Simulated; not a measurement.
**The first electron to leave Pu¹⁰⁺**

Aim: remove one electron from each of the outer sub-shells of Pu¹⁰⁺ ([Hg] 6p4) in turn, let the ion relax, and find the cheapest removal. The parent's configuration is the lowest that an earlier search found at this level.

Program: a radial shooting solver on a logarithmic mesh, Libxc functionals. Level of theory: scalar-relativistic Kohn-Sham, LDA (Slater exchange, Perdew-Wang correlation), spin-polarised, spherical densities, finite nucleus; open shells are filled with parallel spins first. These are calculated values, not measurements, unless marked.

5 further runs of the same task are left out: 5 set aside as unsound or not needed.

**1. What is computed**

| Item | Value |
| --- | --- |
| element | plutonium (Z = 94) |
| charge | +10 |
| electrons | 84 |
| configuration | [Hg] 6p4 |
| nuclear rms radius | 5.8948 fm |

Outer shells as boxes (Hund's rule):

Pu¹⁰⁺
```
[Hg] core
6p [↑↓][↑ ][↑ ]
```

In the logs a row gives level, spin channel, occupation and eigenvalue; Etot, Ekin, Encl (electron-nucleus), Eh (Hartree) and Exc are energies, all in hartree; err is the last residual, it the number of iterations.

**2. The parent, Pu¹⁰⁺**

The parent was computed earlier with the same settings: E = -29510.475069 hartree. Its outer levels (eV):

```
  level  occupation  energy (eV)
  5p up           3      -382.42
5p down           3      -382.04
  5d up           5      -262.48
5d down           5      -261.93
  6s up           1      -188.44
6s down           1      -186.69
  6p up           3      -152.64
6p down           1      -150.71
```

**3. Remove 6p: [Hg] 6p3**

Input:

```text
Z 94
configuration [Hg] 6p3
relativity scalar-relativistic
functional lda,pw
spin polarised
nucleus finite rms 5.8948 fm
c 137.035999084
```

What it wrote:

```text
1s      1   1.0000       -4493.27812231
2s      1   1.0000        -852.70087066
2p      1   3.0000        -705.05286945
3s      1   1.0000        -221.86181754
3p      1   3.0000        -181.06940726
3d      1   5.0000        -146.65290516
4s      1   1.0000         -62.16384394
4p      1   3.0000         -48.82884428
4d      1   5.0000         -35.76821068
4f      1   7.0000         -22.07852789
5s      1   1.0000         -18.98827975
5p      1   3.0000         -14.73954400
5d      1   5.0000         -10.32286483
6s      1   1.0000          -7.54705798
6p      1   3.0000          -6.19949772
1s      2   1.0000       -4493.26945221
2s      2   1.0000        -852.69599654
2p      2   3.0000        -705.04623607
3s      2   1.0000        -221.85629128
3p      2   3.0000        -181.06344747
3d      2   5.0000        -146.64728098
4s      2   1.0000         -62.15565318
4p      2   3.0000         -48.82007770
4d      2   5.0000         -35.75885252
4f      2   7.0000         -22.06909259
5s      2   1.0000         -18.96866767
5p      2   3.0000         -14.71726994
5d      2   5.0000         -10.29027355
6s      2   1.0000          -7.43909700
6p      2   0.0000          -6.07849702
Etot -29504.670121763902
Ekin 34960.59182469266
Encl -74389.08944696373
Eh 10392.927594936522
Exc -469.10009442935467
err 3.8341726693810976e-09
it 14
```

E − E(parent) = 157.96 eV.

**4. Remove 6s: [Xe] 4f14 5d10 6s1 6p4**

Input: that of step 3 with these lines changed.

```diff
@@ -1,3 +1,3 @@
 Z 94
-configuration [Hg] 6p3
+configuration [Xe] 4f14 5d10 6s1 6p4
 relativity scalar-relativistic
```

What it wrote:

```text
1s      1   1.0000       -4493.35213861
2s      1   1.0000        -852.77382698
2p      1   3.0000        -705.12483617
3s      1   1.0000        -221.93581520
3p      1   3.0000        -181.14320671
3d      1   5.0000        -146.72674425
4s      1   1.0000         -62.23739186
4p      1   3.0000         -48.90218888
4d      1   5.0000         -35.84144067
4f      1   7.0000         -22.15181431
5s      1   1.0000         -19.05707253
5p      1   3.0000         -14.80683924
5d      1   5.0000         -10.38717962
6s      1   1.0000          -7.58888661
6p      1   3.0000          -6.23177976
1s      2   1.0000       -4493.34176631
2s      2   1.0000        -852.76810670
2p      2   3.0000        -705.11809606
3s      2   1.0000        -221.92966598
3p      2   3.0000        -181.13677965
3d      2   5.0000        -146.72063905
4s      2   1.0000         -62.22836637
4p      2   3.0000         -48.89243664
4d      2   5.0000         -35.83098256
4f      2   7.0000         -22.14131130
5s      2   1.0000         -19.03557158
5p      2   3.0000         -14.78110832
5d      2   5.0000         -10.34888338
6s      2   0.0000          -7.47950632
6p      2   1.0000          -6.11795249
Etot -29503.309228682538
Ekin 34958.25486686723
Encl -74379.77792404685
Eh 10387.187411702398
Exc -468.9735832053168
err 2.446361837676338e-09
it 15
```

E − E(parent) = 194.99 eV.

**5. Remove 5d: [Xe] 4f14 5d9 6s2 6p4**

Input:

```text
Z 94
configuration [Xe] 4f14 5d9 6s2 6p4
relativity scalar-relativistic
functional lda,pw
spin polarised
nucleus finite rms 5.8948 fm
c 137.035999084
```

What it wrote:

```text
1s      1   1.0000       -4493.66711246
2s      1   1.0000        -853.11402105
2p      1   3.0000        -705.46484586
3s      1   1.0000        -222.25460415
3p      1   3.0000        -181.46142883
3d      1   5.0000        -147.05020175
4s      1   1.0000         -62.53663888
4p      1   3.0000         -49.19837868
4d      1   5.0000         -36.13710970
4f      1   7.0000         -22.44715977
5s      1   1.0000         -19.31185605
5p      1   3.0000         -15.04075093
5d      1   5.0000         -10.58936018
6s      1   1.0000          -7.66831959
6p      1   3.0000          -6.28878617
1s      2   1.0000       -4493.66072369
2s      2   1.0000        -853.10207231
2p      2   3.0000        -705.45265477
3s      2   1.0000        -222.24592322
3p      2   3.0000        -181.45221527
3d      2   5.0000        -147.03936088
4s      2   1.0000         -62.52243805
4p      2   3.0000         -49.18378835
4d      2   5.0000         -36.12081997
4f      2   7.0000         -22.43035581
5s      2   1.0000         -19.26423270
5p      2   3.0000         -14.98826330
5d      2   4.0000         -10.53106938
6s      2   1.0000          -7.58561325
6p      2   1.0000          -6.20492835
Etot -29500.405646946387
Ekin 34956.82158051756
Encl -74353.32157592961
Eh 10364.533888039725
Exc -468.4395395740531
err 2.016451329196825e-09
it 15
```

E − E(parent) = 274.00 eV.

**6. Remove 5p: [Kr] 4d10 4f14 5s2 5p5 5d10 6s2 6p4**

Input:

```text
Z 94
configuration [Kr] 4d10 4f14 5s2 5p5 5d10 6s2 6p4
relativity scalar-relativistic
functional lda,pw
spin polarised
nucleus finite rms 5.8948 fm
c 137.035999084
```

What it wrote:

```text
1s      1   1.0000       -4493.83818261
2s      1   1.0000        -853.22130325
2p      1   3.0000        -705.57637695
3s      1   1.0000        -222.35824322
3p      1   3.0000        -181.56553813
3d      1   5.0000        -147.14966285
4s      1   1.0000         -62.63697906
4p      1   3.0000         -49.29818285
4d      1   5.0000         -36.23503719
4f      1   7.0000         -22.54485879
5s      1   1.0000         -19.38090673
5p      1   3.0000         -15.09799757
5d      1   5.0000         -10.63308937
6s      1   1.0000          -7.68084401
6p      1   3.0000          -6.29838525
1s      2   1.0000       -4493.82094569
2s      2   1.0000        -853.21109068
2p      2   3.0000        -705.56275191
3s      2   1.0000        -222.34696641
3p      2   3.0000        -181.55339975
3d      2   5.0000        -147.13806406
4s      2   1.0000         -62.61971211
4p      2   3.0000         -49.27968209
4d      2   5.0000         -36.21490822
4f      2   7.0000         -22.52407774
5s      2   1.0000         -19.32441186
5p      2   2.0000         -15.04034878
5d      2   5.0000         -10.57440803
6s      2   1.0000          -7.60394676
6p      2   1.0000          -6.21806970
Etot -29495.952538921352
Ekin 34951.26309720693
Encl -74336.41514090211
Eh 10357.455488781958
Exc -468.2559840081276
err 2.180751700714519e-09
it 15
```

E − E(parent) = 395.18 eV.

**7. Summary of results**

```
     case                  final configuration  Δ-SCF (eV)  −ε of the level emptied (eV)
remove 6p                             [Hg] 6p3      157.96                        150.71
remove 6s               [Xe] 4f14 5d10 6s1 6p4      194.99                        186.69
remove 5d                [Xe] 4f14 5d9 6s2 6p4      274.00                        261.93
remove 5p  [Kr] 4d10 4f14 5s2 5p5 5d10 6s2 6p4      395.18                        382.04
```

In words: Removal from 6p costs least (157.96 eV), ahead of 6s (194.99 eV). 6p is also the highest occupied level of the parent. NIST lists 159 eV (theoretical); its ground configuration differs from the one found lowest here for the parent and the ion. Open shells are spherical and high-spin; term and fine-structure splittings are not resolved. Spin-orbit splitting is averaged out at the scalar-relativistic level.

Time and hardware: 5 timed runs behind this took 0.23 to 0.25 s of wall time each (median 0.24 s), on one thread (processor not recorded).
